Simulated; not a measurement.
# C on Ru (Ruthenium) (001), part 2 of 4

This session takes Ru (Ruthenium) and sets out to find where and how strongly C adsorbs.

DFT PBE+D3(BJ), scalar-relativistic, plane waves, PAW. The steps go on from the part before.

## (3) Start: C, hollow (nearest Ru)

Contents of input.yaml:

```yaml
crystal:
  lattice:
    - [5.3951895544, 0.0, 0.0]
    - [-2.6975947772, 4.6723712124, 0.0]
    - [0.0, 0.0, 23.2658179922]
  atoms:
    - { symbol: Ru, position: [0.1666666667, 0.3333333333, 0.3653428391] }
    - { symbol: Ru, position: [0.1666666667, 0.8333333333, 0.3653428391] }
    - { symbol: Ru, position: [0.6666666667, 0.3333333333, 0.3653428391] }
    - { symbol: Ru, position: [0.6666666667, 0.8333333333, 0.3653428391] }
    - { symbol: Ru, position: [0.3333333333, 0.1666666667, 0.4543494253] }
    - { symbol: Ru, position: [0.3333333333, 0.6666666667, 0.4543494253] }
    - { symbol: Ru, position: [0.8333333333, 0.1666666667, 0.4543494253] }
    - { symbol: Ru, position: [0.8333333333, 0.6666666667, 0.4543494253] }
    - { symbol: Ru, position: [0.1666666667, 0.3333333333, 0.543356161] }
    - { symbol: Ru, position: [0.1666666667, 0.8333333333, 0.543356161] }
    - { symbol: Ru, position: [0.6666666667, 0.3333333333, 0.543356161] }
    - { symbol: Ru, position: [0.6666666667, 0.8333333333, 0.543356161] }
    - { symbol: C, position: [0.0, 0.0, 0.6121265777] }
basis:
  ecutwfc: 420
kpoints:
  mp_grid: { grid: [6, 6, 1] }
hamiltonian:
  xc: pbe
  dispersion: d3bj
scf:
  occupations: { method: gaussian, width: 0.1 }
output:
  forces: true
  eigenvalues: true
  write_density: true
  write_potential: true
  elf: true
  volumetric_format: npy
relax:
  adjacent_minimum: "off"
  f_tol: 0.03
  max_steps: 70
  constraints: [{ sites: [0, 1, 2, 3] }]
efield:
  axis: 3
  dipole_correction: true
```

On the command line:

```
> dft run input.yaml --threads 2 --pin off --max-ram 5120MiB --backend cpu --events-out ev --progress --plain --runs-dir out
```

What it wrote:

```text
Warning: RAYON_NUM_THREADS=2 ignored (pool sized by the plan → 2); use --threads N
Engine: dft, x86_64-unknown-linux-gnu
Pseudopotentials: kind: paw
Pseudopotential: Ru, paw, valence charge 16, recommended cutoff 420 eV (normal), Ru.paw
Pseudopotential: C, paw, valence charge 4, recommended cutoff 420 eV (normal), C.paw
Functional definition: PBE
  parameter kappa = 0.804
  parameter beta = 0.06672455060314922
  exchange = pbe_x(kappa = kappa, mu = beta*pi^2/3)
  correlation = pbe_c(beta = beta)
Crystal: 13 atoms, lattice volume = 586.492 Å³
Basis set: ecut = 420 eV, 11351 PW (Γ), exchange–correlation on 80×80×320 points (8 copies of the dense FFT grid, shifted against one another)
Bands: 118, of which v1, the nominal top of the filled ones, is band 98 counted from 1 (97 counted from 0)
Symmetry: 6 space group operations
Space group: P3m1 (ITA 156), of the structure as read, at distance tolerance 8.4e-5 Å
k-points: 7 of 36 (time reversal used)
Non-local potential: Ru, projectors of the file, l = 0: 3, l = 1: 2, l = 2: 2, l = 3: 1
Non-local potential: C, projectors of the file, l = 0: 2, l = 1: 2, l = 2: 1
PAW form: soft (Blöchl's): semilocal exchange-correlation on the pseudo side does not see the compensation charge
PAW one-centre angular grid: Ru, 590 points (default); XC on 64 Gauss nodes
PAW one-centre angular grid: C, 110 points (default); XC on 64 Gauss nodes
Initial density: superposition of atomic densities (neutral atoms: chi_scale 0, normalization atom), corrected by the library's trained network
Initial wavefunctions: pseudopotential atomic-orbital guess
Functional: x = pbe(κ = 0.804, μ = 0.2195149727645171), c = pbe(β = 0.06672455060314922)
SCF iter   1: F=—  HF=-70790.180526 eV  |F-HF|=—  |Δ(HF+E_count)|=         —  Δρ=9.17e-3  dr2=1.26e0  ethr=1.77e-3  p=-0.153 e·Å  D=-4.71e-2 V/Å  ΔV_dip=1.10 eV  dr2_dipole=1.92e-2  V_vac-E_F(+/−)=5.66/4.56 eV  ⟨swp⟩=9.0  Hψ=3871  notcnv=0
efield: sawtooth ramp at fractional position 0.9387 (placed from the atoms, in the widest stretch of the axis that holds none; the zero of the levels goes with the place), width 0.1000; the density the first Hamiltonian is built on has a dipole p = -0.153 e·Å; the dipole correction subtracts the counter field D = -4.71e-2 V/Å, which shifts the + side's vacuum level by +1.10 eV against the − side's; the planar-averaged density in the ramp window peaks in size at 1.6e-5 e/Å³
preconditioner: auto → LDOS  [metal: Δε(μ)=0.056 eV  Ē_g=4.484 eV  σ=0.100 eV  W_gap=0.29  n_scr=94 (ndim 8)  ℏωp=15.3 eV  f_vac=0.643  D(μ)=7.35/eV (n_scr^D=40)  β→1.0]
SCF iter   2: F=—  HF=-70790.170976 eV  |F-HF|=—  |Δ(HF+E_count)|=   9.55e-3  Δρ=7.75e-3  dr2=1.13e0  ethr=6.44e-4  p=-0.125 e·Å  D=-3.85e-2 V/Å  ΔV_dip=0.90 eV  dr2_dipole=6.51e-2  V_vac-E_F(+/−)=5.94/5.04 eV  ⟨swp⟩=2.3  Hψ=1137  notcnv=0  defer=53
SCF iter   3: F=—  HF=-70790.115491 eV  |F-HF|=—  |Δ(HF+E_count)|=   5.55e-2  Δρ=1.59e-3  dr2=2.83e-2  ethr=5.75e-4  p=-0.129 e·Å  D=-3.98e-2 V/Å  ΔV_dip=0.93 eV  dr2_dipole=1.49e-4  V_vac-E_F(+/−)=5.94/5.01 eV  ⟨swp⟩=2.1  Hψ=1074  notcnv=0  defer=44
SCF iter   4: F=—  HF=-70790.117541 eV  |F-HF|=—  |Δ(HF+E_count)|=   2.05e-3  Δρ=5.05e-4  dr2=4.15e-3  ethr=1.44e-5  p=-0.130 e·Å  D=-4.02e-2 V/Å  ΔV_dip=0.94 eV  dr2_dipole=7.37e-5  V_vac-E_F(+/−)=5.96/5.02 eV  ⟨swp⟩=2.1  Hψ=1092  notcnv=0  defer=44
SCF iter   5: F=—  HF=-70790.117896 eV  |F-HF|=—  |Δ(HF+E_count)|=   3.54e-4  Δρ=1.85e-4  dr2=4.85e-4  ethr=2.12e-6  p=-0.127 e·Å  D=-3.92e-2 V/Å  ΔV_dip=0.91 eV  dr2_dipole=5.11e-5  V_vac-E_F(+/−)=5.96/5.05 eV  ⟨swp⟩=2.0  Hψ=1079  notcnv=0  defer=21
SCF iter   6: F=—  HF=-70790.117928 eV  |F-HF|=—  |Δ(HF+E_count)|=   3.19e-5  Δρ=5.24e-5  dr2=3.77e-5  ethr=2.48e-7  p=-0.127 e·Å  D=-3.91e-2 V/Å  ΔV_dip=0.91 eV  dr2_dipole=3.13e-6  V_vac-E_F(+/−)=5.96/5.05 eV  ⟨swp⟩=2.1  Hψ=1145  notcnv=0  defer=21
SCF iter   7: F=-70790.117945 eV  HF=-70790.117951 eV  |F-HF|=5.90e-6  |Δ(HF+E_count)|=   2.34e-5  Δρ=2.73e-5  dr2=9.24e-6  ethr=1.15e-8  p=-0.126 e·Å  D=-3.90e-2 V/Å  ΔV_dip=0.91 eV  dr2_dipole=8.70e-7  V_vac-E_F(+/−)=5.96/5.05 eV  ⟨swp⟩=22.9  Hψ=8707  notcnv=0
SCF 1 converged in 7 iterations: F = -70790.117945 eV  dr2 = 9.24e-6
relax step   1: F+E_penalty+E_count = -70790.11794503 eV  Δ(F+E_penalty+E_count) = +0.000e0 eV  max|allowed force component| = 4.169e0 eV/Å  Δτ_max = 0.0000 Å  (7 SCF iters, dr2 threshold 2.25e-5 eV, accepted)
[... 12 lines left out ...]
relax step   2: F+E_penalty+E_count = -70791.04802533 eV  Δ(F+E_penalty+E_count) = -9.301e-1 eV  max|allowed force component| = 2.258e0 eV/Å  Δτ_max = 0.1949 Å  (6 SCF iters, dr2 threshold 1.00e-4 eV, accepted)
[... 10 lines left out ...]
relax step   3: F+E_penalty+E_count = -70791.23637400 eV  Δ(F+E_penalty+E_count) = -1.883e-1 eV  max|allowed force component| = 6.490e-1 eV/Å  Δτ_max = 0.1984 Å  (6 SCF iters, dr2 threshold 1.00e-4 eV, accepted)
[... 8 lines left out ...]
relax step   4: F+E_penalty+E_count = -70791.26387661 eV  Δ(F+E_penalty+E_count) = -2.750e-2 eV  max|allowed force component| = 8.848e-2 eV/Å  Δτ_max = 0.0222 Å  (5 SCF iters, dr2 threshold 3.48e-5 eV, accepted)
[... 10 lines left out ...]
relax step   5: F+E_penalty+E_count = -70791.26536304 eV  Δ(F+E_penalty+E_count) = -1.486e-3 eV  max|allowed force component| = 4.039e-2 eV/Å  Δτ_max = 0.0123 Å  (7 SCF iters, accepted)
[... 9 lines left out ...]
relax step   6: F+E_penalty+E_count = -70791.26551640 eV  Δ(F+E_penalty+E_count) = -1.534e-4 eV  max|allowed force component| = 9.140e-3 eV/Å  Δτ_max = 0.0040 Å  (6 SCF iters, accepted)
WARN: The output density's exchange-correlation potential varies sharply where the density is thin. Do not read a vacuum level from v_tot or v_xc, or from such a field of the output density. On a cell that repeats whose density bears no net charge and no dipole along the vacuum's axis use v_es (v_loc + v_h of the components); under efield.dipole_correction with no amplitude use v_es + v_field, which holds any external_charges[].barrier, or the levels of the report's work_function block, which leave it out; under a non-zero efield.amplitude the vacuum is tilted and has no level; on a cell that repeats and bears such a dipole with no correction it is tilted too, and efield.dipole_correction with no amplitude gives each side of its ramp a level where efield: is served; in a cell that repeats whose density bears a net charge (total_charge, or a fill off its count) it is curved and has none; of a slab under crystal.periodic whose density bears no net charge use v_es, which has a level on each side, short of where the two are joined; of another it falls or rises all the way out and has none; of a slab beside external_charges read slab_vacuum_level instead, which it has where they leave it neutral. The grid or the basis barely resolves most such structure, and the values can differ between equally converged runs; as a rule a tighter scf.convergence.dr2_threshold does not remove it. Where the density itself ripples (under the LDA too) a higher basis.ecutwfc lessens it. The files hold the spikes' plane waves up to the density's cutoff. Files: v_tot_of_output_density and the like, and their columns of v_z.tsv (output.write_potential); v_xc_of_output_density and the like, and their columns of v_comp_z.tsv (output.write_potential_components). Measured: with its Gaussian average of σ = 0.25 Å subtracted twice, the exchange-correlation potential is over 0.1 eV at 3 of the grid points where the equally averaged density (valence and model cores) is under 1e-3 e/Å³, and 0.122 eV at the most among them, at an averaged density of 6.1e-8 e/Å³. The input density's (outcome.potential() and, of a run that writes arrays, v_tot and v_xc) is over 0.1 eV, so measured, at 430 points of its own thin density, 0.144 eV at the most. See output.write_potential in the manual, Limitations
SCF converged after 6 iterations
Free energy (F): -70791.265516 eV
Harris-Foulkes:  -70791.265516 eV  (|F-HF|=1.44e-7)
Internal energy: -70791.204130 eV  (E = F + TS)
E sigma→0 (E₀):  -70791.234823 eV
Entropy (-TS):   -0.061386 eV (-4.722 meV/atom)
Fermi energy:    2.947154 eV
Dipole field:    D = -0.020270 V/Å  (p = -0.065699 e·Å, saw-weighted, corrected)
Work function:   Φ+ = 5.5407 eV   Φ− = 5.0691 eV
Levels:          The Fermi level and band energies are counted from a zero that moves with the ramp; work functions are not
--- Per-component energies (eV) ---
  E_band       = -4591.935443
  E_kinetic    = 6249.361255
  E_local      = -301996.158394  (includes V_loc(G=0)·N_el)
  E_nonlocal   = 4150.867155
  E_hartree    = 146296.818223
  E_xc         = -2325.563141
  E_vxc        = -2917.558122  (∫ρ·V_xc dr)
  E_paw        = -41629.446226  (= ΣΔE_a)
  E_vpaw       = -2669.252660  (= ΣTr[D̂ρ^β])
  E_aug_tail   = -0.002235  (compensation charges beyond the density's cutoff)
  E_efield     = 0.000666  (sawtooth field / dipole correction)
  E_vefield    = -2.849931  (∫n·V_field dr)
  E_ewald      = 118468.108984
  E_disp       = -5.190416  (pairwise vdW)
  E_smearing   = -0.061386  (= −TS)
  E_closure    = 0.000000  (closes the sum)
  Σ components = -70791.265516   (vs F -70791.265516, Δ=0.00e0)
--- Forces (eV/Å), atoms counted from 1 ---
  atom   1  Ru    -0.00000000    -0.12357809    -0.03838025
  atom   2  Ru    -0.10702177     0.06178904    -0.03838025
  atom   3  Ru     0.00000000     0.00000000     0.14940018
  atom   4  Ru     0.10702177     0.06178904    -0.03838025
  atom   5  Ru    -0.00044489    -0.00025686     0.00040241
  atom   6  Ru    -0.00000000     0.00000000    -0.00834549
  atom   7  Ru     0.00044489    -0.00025686     0.00040241
  atom   8  Ru    -0.00000000     0.00051372     0.00040241
  atom   9  Ru     0.00000000    -0.00620242    -0.00495003
  atom  10  Ru    -0.00537145     0.00310121    -0.00495003
  atom  11  Ru     0.00000000     0.00000000    -0.00914010
  atom  12  Ru     0.00537145     0.00310121    -0.00495003
  atom  13  C      0.00000000    -0.00000000    -0.00319712
  max |Σ_I F_I| component: 6.61e-5 eV/Å
--- Band table (eV; the first three rows and the last of 7) ---
  k-point 0: bands = ["-70.4705", "-70.3695", "-70.3695", "-70.1402", "-70.0347", "-69.9468", "-69.9468", "-69.8754", "-69.7864", "-69.7585", "-69.7585", "-69.7525", "-40.8865", "-40.7973", "-40.7973", "-40.7309", "-40.6648", "-40.6012", "-40.6012", "-40.3759", "-40.2553", "-40.2553", "-40.2284", "-40.1840", "-40.1840", "-40.0870", "-40.0870", "-40.0038", "-39.9733", "-39.9685", "-39.9685", "-39.8953", "-39.8953", "-39.7730", "-39.7581", "-39.7558", "-39.7558", "-39.7296", "-39.7159", "-39.7159", "-39.6444", "-39.5952", "-39.5952", "-39.5902", "-39.5016", "-39.5016", "-39.4223", "-39.4223", "-8.1399", "-4.2973", "-3.3071", "-3.2685", "-3.2685", "-3.1465", "-3.1465", "-3.1279", "-3.0508", "-2.7463", "-2.6074", "-2.6074", "-2.2687", "-1.8414", "-1.8324", "-1.8324", "-1.5678", "-1.5678", "-1.0219", "-0.4364", "-0.4364", "-0.0223", "-0.0223", "0.0469", "0.0790", "0.0790", "0.3043", "0.3138", "0.3138", "0.3283", "0.6933", "0.6933", "0.8060", "1.2193", "1.2193", "1.4649", "1.6969", "1.6969", "2.1820", "2.1820", "2.2680", "2.3047", "2.6937", "2.6937", "2.9381", "2.9381", "3.2906", "3.4280", "3.4280", "3.4777", "3.8933", "3.8933", "4.0150", "4.0512", "4.0512", "4.2382", "4.3134", "4.3134", "4.6483", "4.6483", "4.6884", "4.7021", "4.9144", "4.9144", "4.9182", "5.3038", "5.3409", "5.3409", "5.9731", "5.9731"]
[... 3 lines left out ...]
--- Relaxed structure (6 steps of the walk, 6 accepted, 0 SCFs on fresh bases) ---
  F+E_penalty+E_count = -70791.26551640 eV   max|allowed force component| = 9.140e-3 eV/Å
  atoms:
    - { symbol: Ru, position: [0.16666666666666669, 0.33333333333333326, 0.3653428390999999] }
    - { symbol: Ru, position: [0.16666666666666666, 0.8333333333333331, 0.3653428390999999] }
    - { symbol: Ru, position: [0.6666666666666666, 0.3333333333333333, 0.3653428390999999] }
    - { symbol: Ru, position: [0.6666666666666667, 0.8333333333333331, 0.3653428390999999] }
    - { symbol: Ru, position: [0.33175720457512925, 0.16587860228756462, 0.4547049277849522] }
    - { symbol: Ru, position: [0.3333333333333333, 0.6666666666666666, 0.4521895502593001] }
    - { symbol: Ru, position: [0.8341213977124352, 0.16587860228756462, 0.4547049277849522] }
    - { symbol: Ru, position: [0.8341213977124351, 0.6682427954248706, 0.4547049277849522] }
    - { symbol: Ru, position: [0.16952975938880804, 0.339059518777616, 0.5464303083708241] }
    - { symbol: Ru, position: [0.16952975938880802, 0.8304702406111918, 0.5464303083708241] }
    - { symbol: Ru, position: [0.6666666666666666, 0.3333333333333333, 0.5433188536648347] }
    - { symbol: Ru, position: [0.6609404812223839, 0.8304702406111918, 0.5464303083708241] }
    - { symbol: C, position: [4.3248332811745964e-17, 1.138690281811816e-17, 0.5953883650610733] }
```

It took 3.9 min on 2 threads of AMD EPYC (Zen 3), shared host; peak memory 1.2 GiB.

Step by step:

```csv
step,E - E(step 1) (eV/cell),largest force component (eV/Å)
1,0.0000,4.1693
2,-0.9301,2.2585
3,-1.1184,0.6490
4,-1.1459,0.0885
5,-1.1474,0.0404
6,-1.1476,0.0091
```

Step 1 is the start.

Read from this run: work function 5.54 eV (top face), 5.07 eV (bottom face); dipole along +c -0.066 e·Å per cell.

Plane-averaged electrostatic potential energy of an electron across the slab, counted from the Fermi level:

(z (Å), V (eV)): (2.62, 5.07), (2.91, 5.07), (3.20, 5.07), (3.78, 5.07), (4.07, 5.07), (4.36, 5.07), (4.65, 5.07), (4.94, 5.06), (5.53, 5.03), (5.82, 4.99), (6.11, 4.91), (6.40, 4.75), (6.69, 4.40), (7.27, 2.18), (7.56, -1.06), (7.85, -9.39), (8.14, -21.19), (8.43, -28.28), (9.02, -15.11), (9.31, -5.12), (9.60, -2.99), (9.89, -9.22), (10.18, -20.76), (10.76, -26.71), (11.05, -16.69), (11.34, -5.90), (11.63, -2.19), (12.21, -16.61), (12.51, -26.52), (12.80, -28.13), (13.09, -20.37), (13.38, -9.53), (13.96, -0.61), (14.25, 2.12), (14.54, 4.13), (14.83, 4.95), (15.12, 5.30), (15.70, 5.50), (16.00, 5.52), (16.29, 5.53), (16.58, 5.54), (16.87, 5.54), (17.45, 5.54), (17.74, 5.54), (18.03, 5.54), (18.32, 5.54), (18.61, 5.54), (19.19, 5.54), (19.49, 5.54), (19.78, 5.54)

Density in a lattice plane of the grid's cell (edges 5.40 and 23.27 Å, at 0.333 of the third edge), which holds Ru.

Ten even steps from ' ' (0.00 e/Å³) to '@' (9.92 e/Å³):
```
            
            
            
            
            
            
            
            
..@@....@@..
            
..  ....  ..
  ..    ..  
  %%    %%  
            
            
            
            
            
            
            
```
Columns run along the first of these edges and rows up along the second, over one cell in 6 and 20 even steps from the bottom left corner. Atoms in the plane (fractional): Ru at (0.17, 0.37), Ru at (0.67, 0.37), Ru at (0.17, 0.55), Ru at (0.67, 0.54).

ELF in the same plane.

Values, 12 rows by 6 columns:
```
0.00 0.00 0.00 0.00 0.00 0.00
0.00 0.00 0.00 0.00 0.00 0.00
0.00 0.00 0.00 0.00 0.00 0.00
0.02 0.05 0.02 0.01 0.00 0.01
0.19 0.42 0.19 0.19 0.36 0.19
0.30 0.25 0.30 0.29 0.28 0.29
0.28 0.28 0.28 0.28 0.26 0.28
0.23 0.58 0.23 0.23 0.58 0.23
0.04 0.03 0.04 0.03 0.02 0.03
0.00 0.00 0.00 0.00 0.00 0.00
0.00 0.00 0.00 0.00 0.00 0.00
0.00 0.00 0.00 0.00 0.00 0.00
```
Columns run along the first of these edges and rows up along the second, over one cell in 6 and 12 even steps from the bottom left corner. Atoms in the plane (fractional): Ru at (0.17, 0.37), Ru at (0.67, 0.37), Ru at (0.17, 0.55), Ru at (0.67, 0.54).

Both are smooth fields of the valence electrons: close to the nuclei they are not physical.

Outside the cores ELF peaks at 0.84 beside C, off the lines to its neighbours, 0.7 Å from C.

(Continued in part 3 of 4.)
